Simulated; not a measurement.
# SrTiC: what a guessed cell relaxes into, part 2 of 2

The task: take a trial cell of SrTiC to zero force and stress.

DFT PBE, scalar-relativistic, plane waves, PAW. The steps go on from the part before.

### Step 4. Spin check on a coarse mesh

The input, input.yaml:

```yaml
crystal:
  lattice:
    - [3.6379895864, 0.0, 0.0]
    - [-1.8189947932, 3.1505914005, 0.0]
    - [0.0, 0.0, 5.1745546435]
  atoms:
    - { symbol: Sr, position: [0.0, 0.0, 0.0] }
    - { symbol: Ti, position: [0.6666666667, 0.3333333333, 0.5], spin: 1.0 }
    - { symbol: C, position: [0.3333333333, 0.6666666667, 0.5] }
basis:
  ecutwfc: 420
kpoints:
  mp_grid: { grid: [6, 6, 4] }
hamiltonian:
  xc: pbe
scf:
  occupations: { method: gaussian, width: 0.1 }
  lower_state_search: "off"
output:
  forces: true
  stress: true
  eigenvalues: true
  populations: true
magnetization:
  spin_polarized: true
```

Launch:

```
> dft run input.yaml --threads 1 --pin off --max-ram 2560MiB --backend cpu --events-out ev --progress --plain --runs-dir out
```

What it wrote, shortened:

```text
[...]
SCF converged after 18 iterations
Magnetization: -0.0000 μB (13.0000 up, 13.0000 down)
Absolute magnetization: 0.0000 μB (∫|ρ↑−ρ↓|, with the PAW one-centre terms)
Spin contamination: 0.0000 ħ² per cell (⟨S²⟩ above its minimum at these occupations)
Per-site moments (μB) at R_I (Å): [(-4.99717888899879e-6, 1.3746626721442248), (1.200229839175132e-7, 0.8664126351410261), (-1.4812760797518703e-6, 0.8664126351410261)]
Free energy (F): -6294.293341 eV
[...]
E sigma→0 (E₀):  -6294.289741 eV
Entropy (-TS):   -0.007199 eV (-2.400 meV/atom)
Fermi energy:    10.220291 eV
[...]
--- Forces (eV/Å), atoms counted from 1 ---
  atom   1  Sr     0.00000000     0.00000000     0.00000000
  atom   2  Ti    -0.00000000     0.00000000     0.00000000
  atom   3  C      0.00000000     0.00000000     0.00000000
[...]
--- Stress (GPa, compression-positive) ---
        0.071060       0.000000       0.000000
        0.000000       0.071060       0.000000
        0.000000       0.000000       0.111785
  P = ⅓ Tr σ = 0.0846 GPa (0.846 kbar)
--- Band table (eV; the first three rows and the last of 42) ---
  k-point 0 ↑: bands = ["-46.7738", "-25.5409", "-23.0676", "-23.0268", "-23.0268", "-7.6197", "-7.2824", "-7.2824", "-0.1251", "7.3894", "7.3894", "7.5723", "8.3649", "11.3115", "11.3115", "12.0605", "13.3288", "13.3288"]
[...]
--- Löwdin populations: 3 sites ---
  site symbol       q [e]    m [muB]
     0     Sr      8.6493    -0.0000
     1     Ti     11.6442    -0.0000
     2      C      5.2287    -0.0000
  spilling = 0.018379 (of n_electrons = 26.000000)
```

Run time: 6 s. Hardware: 1 thread of Intel Xeon Platinum 8488C (Sapphire Rapids), shared host; peak memory 0.41 GiB.

By site:

```csv
atom,Löwdin electrons
Sr1,8.65
Ti2,11.64
C3,5.23
```

The Löwdin counts miss 0.48 of the 26 electrons, which the atomic orbitals do not span, so they are no charges.

The same cell is solved with trial moments on Ti. The largest site moment that stays is 0.00 μB and the cell's total 0.00 μB. The workflow keeps spin only above 0.25 μB on a site, so the next run goes without spin.

### Step 5. Relaxation on the finer mesh

The end of the coarse run is made exact in the group found at a tolerance of 0.06 Å and reduced to its primitive cell.

The input, input.yaml:

```yaml
crystal:
  lattice:
    - [3.6379895864, 0.0, 0.0]
    - [-1.8189947932, 3.1505914005, 0.0]
    - [0.0, 0.0, 5.1745546435]
  atoms:
    - { symbol: Sr, position: [0.0, 0.0, 0.0] }
    - { symbol: Ti, position: [0.6666666667, 0.3333333333, 0.5] }
    - { symbol: C, position: [0.3333333333, 0.6666666667, 0.5] }
basis:
  ecutwfc: 420
kpoints:
  mp_grid: { grid: [12, 12, 10] }
hamiltonian:
  xc: pbe
scf:
  occupations: { method: gaussian, width: 0.1 }
output:
  forces: true
  stress: true
  eigenvalues: true
  write_density: true
  write_potential: true
  elf: true
  volumetric_format: npy
relax:
  adjacent_minimum: "off"
  f_tol: 0.01
  max_steps: 80
  cell: { stress_tol: 0.05 }
```

Launch:

```
> dft run input.yaml --threads 1 --pin off --max-ram 2560MiB --backend cpu --events-out ev --progress --plain --runs-dir out
```

What it wrote:

```text
Warning: RAYON_NUM_THREADS=1 ignored (pool sized by the plan → 1); use --threads N
[... 10 set-up lines as earlier in the session ...]
Crystal: 3 atoms, lattice volume = 59.310 Å³
Basis set: ecut = 420 eV, 1145 PW (Γ), exchange–correlation on 50×50×72 points (8 copies of the dense FFT grid, shifted against one another)
Bands: 17, of which v1, the nominal top of the filled ones, is band 13 counted from 1 (12 counted from 0)
[... 1 set-up line as earlier in the session ...]
Space group: P-6m2 (ITA 187), of the structure as read, at distance tolerance 3.9e-5 Å
k-points: 114 of 1440 (time reversal used)
[... 10 set-up lines as earlier in the session ...]
SCF iter   1: F=—  HF=-6294.319319 eV  |F-HF|=—  |Δ(HF+E_count)|=         —  Δρ=7.37e-3  dr2=5.64e-2  ethr=1.77e-3  ⟨swp⟩=6.4  Hψ=11798  notcnv=0
preconditioner: auto → Kerker (q_TF=auto, 2.378 Å⁻¹)  [metal: Δε(μ)=0.041 eV  Ē_g=10.199 eV  σ=0.100 eV  W_gap=0.22  n_scr=20 (ndim 8)  ℏωp=19.3 eV  f_vac=0.000  D(μ)=0.56/eV (n_scr^D=2)]
SCF iter   2: F=—  HF=-6294.312487 eV  |F-HF|=—  |Δ(HF+E_count)|=   6.83e-3  Δρ=3.67e-3  dr2=1.35e-2  ethr=2.17e-4  ⟨swp⟩=1.3  Hψ=2909  notcnv=0
SCF iter   3: F=—  HF=-6294.310846 eV  |F-HF|=—  |Δ(HF+E_count)|=   1.64e-3  Δρ=2.22e-3  dr2=5.31e-3  ethr=5.19e-5  ⟨swp⟩=2.0  Hψ=2578  notcnv=0
SCF iter   4: F=—  HF=-6294.310295 eV  |F-HF|=—  |Δ(HF+E_count)|=   5.51e-4  Δρ=1.26e-3  dr2=1.48e-3  ethr=2.04e-5  ⟨swp⟩=2.0  Hψ=2513  notcnv=0
SCF iter   5: F=—  HF=-6294.310050 eV  |F-HF|=—  |Δ(HF+E_count)|=   2.45e-4  Δρ=4.13e-4  dr2=8.80e-5  ethr=5.70e-6  ⟨swp⟩=2.0  Hψ=2488  notcnv=0
SCF iter   6: F=—  HF=-6294.310052 eV  |F-HF|=—  |Δ(HF+E_count)|=   2.58e-6  Δρ=6.56e-5  dr2=5.87e-6  ethr=3.38e-7  ⟨swp⟩=2.1  Hψ=2520  notcnv=0
SCF iter   7: F=—  HF=-6294.310052 eV  |F-HF|=—  |Δ(HF+E_count)|=   4.26e-7  Δρ=1.89e-5  dr2=3.31e-7  ethr=2.26e-8  ⟨swp⟩=2.2  Hψ=2582  notcnv=0
SCF iter   8: F=-6294.310052 eV  HF=-6294.310052 eV  |F-HF|=9.32e-9  |Δ(HF+E_count)|=   2.42e-8  Δρ=5.96e-6  dr2=2.55e-8  ethr=3.85e-10  ⟨swp⟩=10.9  Hψ=15033  notcnv=0
SCF 1 converged in 8 iterations: F = -6294.310052 eV  dr2 = 2.55e-8
relax step   1: F+E_penalty+E_count = -6294.31005173 eV  Δ(F+E_penalty+E_count) = +0.000e0 eV  max|allowed force component| = 1.419e-16 eV/Å  Δτ_max = 0.0000 Å  P = +0.090 GPa  Ω = 59.310 Å³  (8 SCF iters, dr2 threshold 1.00e-7 eV, accepted)
Crystal: 3 atoms, lattice volume = 59.292 Å³
[... 2 set-up lines as earlier in the session ...]
iter 1 solved again at ethr=1.47e-7 eV; its pass at ethr=3.10e-3 eV (dr2=3.81e-5 eV) is discarded
SCF iter   1: F=—  HF=-6294.310174 eV  |F-HF|=—  |Δ(HF+E_count)|=         —  Δρ=2.26e-4  dr2=3.19e-5  ethr=1.47e-7  ⟨swp⟩=3.1  Hψ=13108  notcnv=0
preconditioner: auto → Kerker (q_TF=auto, 2.378 Å⁻¹)  [metal: Δε(μ)=0.061 eV  Ē_g=10.198 eV  σ=0.100 eV  W_gap=0.32  n_scr=20 (ndim 8)  ℏωp=19.3 eV  f_vac=0.000  D(μ)=0.58/eV (n_scr^D=2)]
SCF iter   2: F=—  HF=-6294.310167 eV  |F-HF|=—  |Δ(HF+E_count)|=   7.05e-6  Δρ=1.13e-4  dr2=6.06e-6  ethr=1.23e-7  ⟨swp⟩=2.0  Hψ=2508  notcnv=0
SCF iter   3: F=—  HF=-6294.310167 eV  |F-HF|=—  |Δ(HF+E_count)|=   3.36e-7  Δρ=6.12e-5  dr2=1.77e-6  ethr=2.33e-8  ⟨swp⟩=2.3  Hψ=2760  notcnv=0
SCF iter   4: F=—  HF=-6294.310167 eV  |F-HF|=—  |Δ(HF+E_count)|=   5.44e-9  Δρ=2.72e-5  dr2=3.76e-7  ethr=6.80e-9  ⟨swp⟩=1.9  Hψ=2611  notcnv=0
SCF iter   5: F=-6294.310167 eV  HF=-6294.310167 eV  |F-HF|=7.06e-9  |Δ(HF+E_count)|=   1.59e-8  Δρ=6.01e-6  dr2=3.21e-8  ethr=3.77e-10  ⟨swp⟩=9.5  Hψ=13354  notcnv=0
SCF 2 converged in 5 iterations: F = -6294.310167 eV  dr2 = 3.21e-8
relax step   2: F+E_penalty+E_count = -6294.31016700 eV  Δ(F+E_penalty+E_count) = -1.153e-4 eV  max|allowed force component| = 4.472e-17 eV/Å  Δτ_max = 0.0000 Å  P = +0.029 GPa  Ω = 59.292 Å³  energy of the carried Pulay correction = +1.044e-6 eV  (5 SCF iters, dr2 threshold 9.80e-8 eV, accepted)
Crystal: 3 atoms, lattice volume = 59.299 Å³
iter 1 solved again at ethr=2.28e-8 eV; its pass at ethr=3.10e-3 eV (dr2=5.92e-6 eV) is discarded
SCF iter   1: F=—  HF=-6294.310173 eV  |F-HF|=—  |Δ(HF+E_count)|=         —  Δρ=8.89e-5  dr2=5.80e-6  ethr=2.28e-8  ⟨swp⟩=3.0  Hψ=12528  notcnv=0
preconditioner: auto → Kerker (q_TF=auto, 2.378 Å⁻¹)  [metal: Δε(μ)=0.061 eV  Ē_g=10.199 eV  σ=0.100 eV  W_gap=0.32  n_scr=20 (ndim 8)  ℏωp=19.3 eV  f_vac=0.000  D(μ)=0.58/eV (n_scr^D=2)]
SCF iter   2: F=—  HF=-6294.310168 eV  |F-HF|=—  |Δ(HF+E_count)|=   4.93e-6  Δρ=4.34e-5  dr2=1.11e-6  ethr=2.23e-8  ⟨swp⟩=2.0  Hψ=2508  notcnv=0
SCF iter   3: F=—  HF=-6294.310168 eV  |F-HF|=—  |Δ(HF+E_count)|=   1.16e-7  Δρ=2.10e-5  dr2=2.35e-7  ethr=4.26e-9  ⟨swp⟩=2.4  Hψ=2934  notcnv=0
SCF iter   4: F=—  HF=-6294.310168 eV  |F-HF|=—  |Δ(HF+E_count)|=   1.47e-8  Δρ=9.39e-6  dr2=5.10e-8  ethr=9.02e-10  ⟨swp⟩=1.7  Hψ=2421  notcnv=0
SCF iter   5: F=-6294.310168 eV  HF=-6294.310168 eV  |F-HF|=1.09e-9  |Δ(HF+E_count)|=   4.79e-9  Δρ=2.12e-6  dr2=4.19e-9  ethr=3.00e-11  ⟨swp⟩=6.5  Hψ=12619  notcnv=0
SCF 3 converged in 5 iterations: F = -6294.310168 eV  dr2 = 4.19e-9
relax step   3: F+E_penalty+E_count = -6294.31016833 eV  Δ(F+E_penalty+E_count) = -1.330e-6 eV  max|allowed force component| = 2.436e-16 eV/Å  Δτ_max = 0.0000 Å  P = -0.003 GPa  Ω = 59.299 Å³  energy of the carried Pulay correction = -4.855e-6 eV  (5 SCF iters, dr2 threshold 7.80e-9 eV, accepted)
Initial wavefunctions: pseudopotential atomic-orbital guess (no wavefunctions were taken with the density)
iter 1 solved again at ethr=1.41e-6 eV; its pass at ethr=3.10e-3 eV (dr2=3.67e-4 eV) is discarded
SCF iter   1: F=—  HF=-6294.310173 eV  |F-HF|=—  |Δ(HF+E_count)|=         —  Δρ=2.23e-5  dr2=1.31e-8  ethr=1.41e-6  ⟨swp⟩=3.1  Hψ=17140  notcnv=0
eigensolver tolerance schedule: the retry pair's looser diagonalisation over-reported the residual by 27934.19 of it (diagonalisation noise at an unbounded share of the residual, at the tolerance the schedule requests for it); recorded, not acted on — ethr = c·dr2/N_el stays at c = 1.0e-1
SCF iter   2: F=—  HF=-6294.310170 eV  |F-HF|=—  |Δ(HF+E_count)|=   2.67e-6  Δρ=1.14e-5  dr2=4.66e-9  ethr=5.05e-11  ⟨swp⟩=3.9  Hψ=5104  notcnv=0
SCF iter   3: F=—  HF=-6294.310171 eV  |F-HF|=—  |Δ(HF+E_count)|=   4.97e-7  Δρ=4.55e-6  dr2=2.42e-9  ethr=1.79e-11  ⟨swp⟩=2.0  Hψ=2511  notcnv=0
SCF iter   4: F=—  HF=-6294.310171 eV  |F-HF|=—  |Δ(HF+E_count)|=   8.17e-8  Δρ=6.82e-7  dr2=2.05e-10  ethr=9.30e-12  ⟨swp⟩=2.0  Hψ=2345  notcnv=0
SCF iter   5: F=—  HF=-6294.310171 eV  |F-HF|=—  |Δ(HF+E_count)|=   1.15e-9  Δρ=3.00e-7  dr2=5.12e-11  ethr=1.00e-12  ⟨swp⟩=1.6  Hψ=2290  notcnv=0
SCF iter   6: F=-6294.310171 eV  HF=-6294.310171 eV  |F-HF|=1.82e-12  |Δ(HF+E_count)|=  2.07e-10  Δρ=8.66e-8  dr2=5.71e-12  ethr=1.00e-12  ⟨swp⟩=6.6  Hψ=10077  notcnv=0
SCF 4 converged in 6 iterations: F = -6294.310171 eV  dr2 = 5.71e-12
relax step   4: F+E_penalty+E_count = -6294.31017082 eV  Δ(F+E_penalty+E_count) = -2.492e-6 eV  max|allowed force component| = 2.375e-16 eV/Å  Δτ_max = 0.0000 Å  P = -0.003 GPa  Ω = 59.299 Å³  stress off target by 3.79e-3 GPa  SCF on the basis re-selected at this cell (its energy is not comparable with the rows above)  (6 SCF iters)
basis re-selected at this cell: Δ(F+E_penalty+E_count) = -2.492e-6 eV, ΔP = +0.000 GPa vs the last step (what re-selecting the basis moved, of the pressure what is left beyond the Pulay correction that the steps carried, after the strain that the cell walked since its last selection, with what the two solves' SCF thresholds leave and, on support functions, any second-order correction that the steps lacked; it is no measure of the basis error at this ecutwfc). This SCF's stress stands 3.79e-3 GPa from its target on what of the cell is left free (relax.cell.stress_tol is 5.00e-2 GPa) and its largest allowed force component is 2.37e-16 eV/Å (relax.f_tol is 1.00e-2 eV/Å): within both
SCF converged after 6 iterations
Free energy (F): -6294.310171 eV
Harris-Foulkes:  -6294.310171 eV  (|F-HF|=1.82e-12)
Internal energy: -6294.307265 eV  (E = F + TS)
E sigma→0 (E₀):  -6294.308718 eV
Entropy (-TS):   -0.002906 eV (-0.969 meV/atom)
Fermi energy:    10.150984 eV
--- Per-component energies (eV) ---
  E_band       = -262.743934
  E_kinetic    = 603.510865
  E_local      = -1776.823121  (includes V_loc(G=0)·N_el)
  E_nonlocal   = 236.868855
  E_hartree    = 616.726741
  E_xc         = -318.341212
  E_vxc        = -342.859738  (∫ρ·V_xc dr)
  E_paw        = -3840.569552  (= ΣΔE_a)
  E_vpaw       = -216.894460  (= ΣTr[D̂ρ^β])
  E_aug_tail   = 0.000137  (compensation charges beyond the density's cutoff)
  E_ewald      = -1815.679977
  E_smearing   = -0.002906  (= −TS)
  E_closure    = 0.000000  (closes the sum)
  Σ components = -6294.310171   (vs F -6294.310171, Δ=0.00e0)
--- Forces (eV/Å), atoms counted from 1 ---
  atom   1  Sr    -0.00000000    -0.00000000     0.00000000
  atom   2  Ti    -0.00000000    -0.00000000     0.00000000
  atom   3  C     -0.00000000    -0.00000000     0.00000000
  max |Σ_I F_I| component: 7.54e-16 eV/Å
--- Stress (GPa, compression-positive) ---
       -0.002614       0.000000      -0.000000
        0.000000      -0.002614      -0.000000
       -0.000000      -0.000000      -0.003787
  P = ⅓ Tr σ = -0.0030 GPa (-0.030 kbar)
--- Band table (eV; the first three rows and the last of 114) ---
  k-point 0: bands = ["-46.7889", "-25.5293", "-23.0835", "-23.0412", "-23.0412", "-7.6126", "-7.2718", "-7.2718", "-0.1240", "7.3878", "7.3878", "7.5810", "8.3763", "11.2934", "11.2934", "12.0733", "13.3346"]
  k-point 1: bands = ["-46.7889", "-25.5297", "-23.0828", "-23.0412", "-23.0412", "-7.6186", "-7.2718", "-7.2718", "-0.0962", "7.3484", "7.3842", "7.3842", "8.6264", "11.2721", "11.2721", "12.0356", "13.3782"]
  k-point 2: bands = ["-46.7889", "-25.5307", "-23.0811", "-23.0412", "-23.0412", "-7.6342", "-7.2717", "-7.2717", "-0.0222", "6.9609", "7.3749", "7.3749", "9.0803", "11.2162", "11.2162", "11.8924", "13.5058"]
  k-point 113: bands = ["-46.7828", "-25.4434", "-23.1033", "-23.0906", "-23.0738", "-7.7669", "-7.7666", "-7.4906", "1.1132", "7.5510", "7.6619", "8.3096", "9.9628", "10.0014", "10.6353", "11.1149", "12.2037"]
--- Relaxed structure (3 steps of the walk, 3 accepted, 1 SCFs on fresh bases) ---
  F+E_penalty+E_count = -6294.31017082 eV   max|allowed force component| = 2.375e-16 eV/Å   (the final SCF, on the basis selected at the relaxed cell)
  cell:  # Å, volume = 59.2988 Å³
    - [3.6415355812831542, -2.9943910501165405e-35, 0.0]
    - [-1.8207677906415771, 3.153662322176144, 0.0]
    - [0.0, 0.0, 5.163520662729653]
  atoms:
    - { symbol: Sr, position: [4.089556560107592e-34, -2.1734811160413355e-34, 0.0] }
    - { symbol: Ti, position: [0.6666666666666666, 0.3333333333333333, 0.49999999999999994] }
    - { symbol: C, position: [0.3333333333333333, 0.6666666666666666, 0.49999999999999994] }
```

It took 54 s on 1 thread of Intel Xeon Platinum 8488C (Sapphire Rapids), shared host; peak memory 0.51 GiB.

Relaxation path:

| step | E - E(step 1) (eV/cell) | largest force component (eV/Å) | pressure (GPa) | volume (Å³) |
| --- | --- | --- | --- | --- |
| 1 | 0.0000 | 0.0000 | 0.09 | 59.31 |
| 2 | -0.0001 | 0.0000 | 0.03 | 59.29 |
| 3 | -0.0001 | 0.0000 | 0.00 | 59.30 |
| 4 | -0.0001 | 0.0000 | 0.00 | 59.30 |

Step 1 is the start. Step 4 repeats the geometry before it on a plane-wave basis chosen anew for that cell, so its energy need not be comparable with the rows above.

|  | before | after | change |
| --- | --- | --- | --- |
| a (Å) | 3.638 | 3.642 | +0.1 % |
| b (Å) | 3.638 | 3.642 | +0.1 % |
| c (Å) | 5.175 | 5.164 | -0.2 % |
| volume (Å³/atom) | 19.77 | 19.77 | 0.0 % |
| shortest distance (Å) | 2.100 | 2.102 | +0.1 % |
| space group (0.01 Å) | P-6m2 | P-6m2 | same |

The run keeps the 12 symmetry operations of the start, so it could not have lowered the symmetry.

Density in a lattice plane of the grid's cell (edges 3.64 and 3.64 Å, at 0.500 of the third edge), which holds Ti and C.

Values in e/Å³, 12 rows by 12 columns:
```
 0.08  0.11  0.19  0.34  0.59  0.82  0.80  0.58  0.34  0.18  0.11  0.08
 0.11  0.19  0.36  0.71  1.17  1.41  1.17  0.70  0.36  0.18  0.11  0.09
 0.18  0.34  0.71  1.35  1.72  1.75  1.34  0.70  0.34  0.18  0.13  0.13
 0.32  0.59  1.17  1.72  1.67  1.74  1.18  0.58  0.33  0.27  0.27  0.26
 0.51  0.82  1.41  1.75  1.74  1.41  0.82  0.52  0.66  1.11  1.10  0.64
 0.60  0.80  1.17  1.34  1.18  0.82  0.68  1.39  3.66  4.96  3.42  1.25
 0.51  0.58  0.70  0.70  0.58  0.52  1.39  4.86  8.52  8.58  4.83  1.34
 0.32  0.34  0.36  0.34  0.33  0.66  3.66  8.52 10.04  8.45  3.51  0.73
 0.18  0.18  0.18  0.18  0.27  1.11  4.96  8.58  8.45  5.13  1.28  0.28
 0.11  0.11  0.11  0.13  0.27  1.10  3.42  4.83  3.51  1.28  0.29  0.13
 0.08  0.08  0.09  0.13  0.26  0.64  1.25  1.34  0.73  0.28  0.13  0.09
 0.07  0.08  0.11  0.18  0.32  0.51  0.60  0.51  0.32  0.18  0.11  0.08
```
Columns run along the first of these edges and rows up along the second, over one cell in 12 and 12 even steps from the bottom left corner. Atoms in the plane (fractional): Ti at (0.67, 0.33), C at (0.33, 0.67).

ELF in the same plane.

Ten even steps from '0' (0.03) to '9' (0.85):
```
122356677777777776543211
134678899999999988753211
246789999999999998653111
257899998778999997531101
368999864347899985310001
368998521137999853100001
368997310158998531111111
368997423589975323444322
379997667899743356776532
379999889986434677887643
368999999864346665567643
368999997533566422357642
368999875224664100267532
367888642146762002587421
356765311257863235785211
244442101267876677752001
233221000256777776410001
122110000134555432100001
111111111122232211111111
111222333333333333322211
```
Columns run along the first of these edges and rows up along the second, over one cell in 24 and 20 even steps from the bottom left corner. Atoms in the plane (fractional): Ti at (0.67, 0.33), C at (0.33, 0.67).

Both are smooth fields of the valence electrons: close to the nuclei they are not physical.

The highest ELF values outside the cores: 0.85 beside C, off the lines to its neighbours, 0.8 Å from C; 0.83 on the C–Ti line, 0.7 Å from C; 0.78 between the atoms, 1.8 Å from Ti.

### Step 6. Changing settings: xc_grid 1

The input, input.yaml:

```yaml
crystal:
  lattice:
    - [3.6415355813, 0.0, 0.0]
    - [-1.8207677906, 3.1536623222, 0.0]
    - [0.0, 0.0, 5.1635206627]
  atoms:
    - { symbol: Sr, position: [0.0, 0.0, 0.0] }
    - { symbol: Ti, position: [0.6666666667, 0.3333333333, 0.5] }
    - { symbol: C, position: [0.3333333333, 0.6666666667, 0.5] }
basis:
  ecutwfc: 420
  xc_grid: 1
kpoints:
  mp_grid: { grid: [12, 12, 10] }
hamiltonian:
  xc: pbe
scf:
  occupations: { method: gaussian, width: 0.1 }
output:
  forces: true
  eigenvalues: true
  stress: true
```

Launch:

```
> dft run input.yaml --threads 1 --pin off --max-ram 2560MiB --backend cpu --events-out ev --progress --plain --runs-dir out
```

What it wrote, shortened:

```text
Warning: RAYON_NUM_THREADS=1 ignored (pool sized by the plan → 1); use --threads N
[...]
[... 5 set-up lines as earlier in the session ...]
[...]
Crystal: 3 atoms, lattice volume = 59.299 Å³
Basis set: ecut = 420 eV, 1145 PW (Γ)
Bands: 17, of which v1, the nominal top of the filled ones, is band 13 counted from 1 (12 counted from 0)
[... 2 set-up lines as earlier in the session ...]
k-points: 114 of 1440 (time reversal used)
[...]
SCF iter   1: F=—  HF=-6294.319358 eV  |F-HF|=—  |Δ(HF+E_count)|=         —  Δρ=7.36e-3  dr2=5.57e-2  ethr=1.77e-3  ⟨swp⟩=6.3  Hψ=11806  notcnv=0
[...]
SCF iter   8: F=-6294.310159 eV  HF=-6294.310159 eV  |F-HF|=8.63e-9  |Δ(HF+E_count)|=   2.29e-8  Δρ=5.98e-6  dr2=2.61e-8  ethr=3.85e-10  ⟨swp⟩=6.8  Hψ=9437  notcnv=0
[...]
SCF converged after 8 iterations
Free energy (F): -6294.310159 eV
[...]
E sigma→0 (E₀):  -6294.308706 eV
Entropy (-TS):   -0.002906 eV (-0.969 meV/atom)
Fermi energy:    10.151017 eV
[...]
--- Forces (eV/Å), atoms counted from 1 ---
  atom   1  Sr    -0.00000000    -0.00000000     0.00000000
  atom   2  Ti     0.00000000    -0.00000000     0.00000000
  atom   3  C     -0.00000000    -0.00000000     0.00000000
[...]
--- Stress (GPa, compression-positive) ---
       -0.002770       0.000000       0.000000
       -0.000000      -0.002770       0.000000
        0.000000       0.000000      -0.003728
  P = ⅓ Tr σ = -0.0031 GPa (-0.031 kbar)
--- Band table (eV; the first three rows and the last of 114) ---
  k-point 0: bands = ["-46.7888", "-25.5293", "-23.0834", "-23.0411", "-23.0411", "-7.6125", "-7.2718", "-7.2718", "-0.1241", "7.3878", "7.3878", "7.5811", "8.3763", "11.2935", "11.2935", "12.0733", "13.3347"]
[...]
```

Wall time 7.4 s (1 thread of Intel Xeon Platinum 8488C (Sapphire Rapids), shared host); peak memory 0.47 GiB.

```csv
run,ending,energy change,pressure (GPa),gap (eV),force (eV/Å),cycles,time
step 5,converged,0,0.0,0.00,0.00,-,54 s
variant,converged,0.0 meV/atom,0.0,0.00,0.00,8,7.4 s
```

Changing the numerical grids hardly moves the energy: 0.0 meV/atom.

### Step 7. What came out

The summary covers parts 1 to 2. Changes of volume or cell count from the first structure of part 1.

| quantity | value |
| --- | --- |
| symmetry at the end (tolerance 0.05 Å) | space group P-6m2 (No. 187) |
| conventional cell | a = 3.642 Å, b = 3.642 Å, c = 5.164 Å, α = 90.00°, β = 90.00°, γ = 120.00° |
| volume | 19.77 Å³/atom |
| energy over the elements | +0.17 eV/atom |
| gap on the mesh | none (metal) |

In words: The space group P-6m2 (No. 187) is kept, and the volume per atom shrinks by 15.7 % from the first guess. With a positive formation energy it can't be a ground state. No finished test with a distortion of lower symmetry is shown, so the end may be a saddle point. Other magnetic orders were not searched.
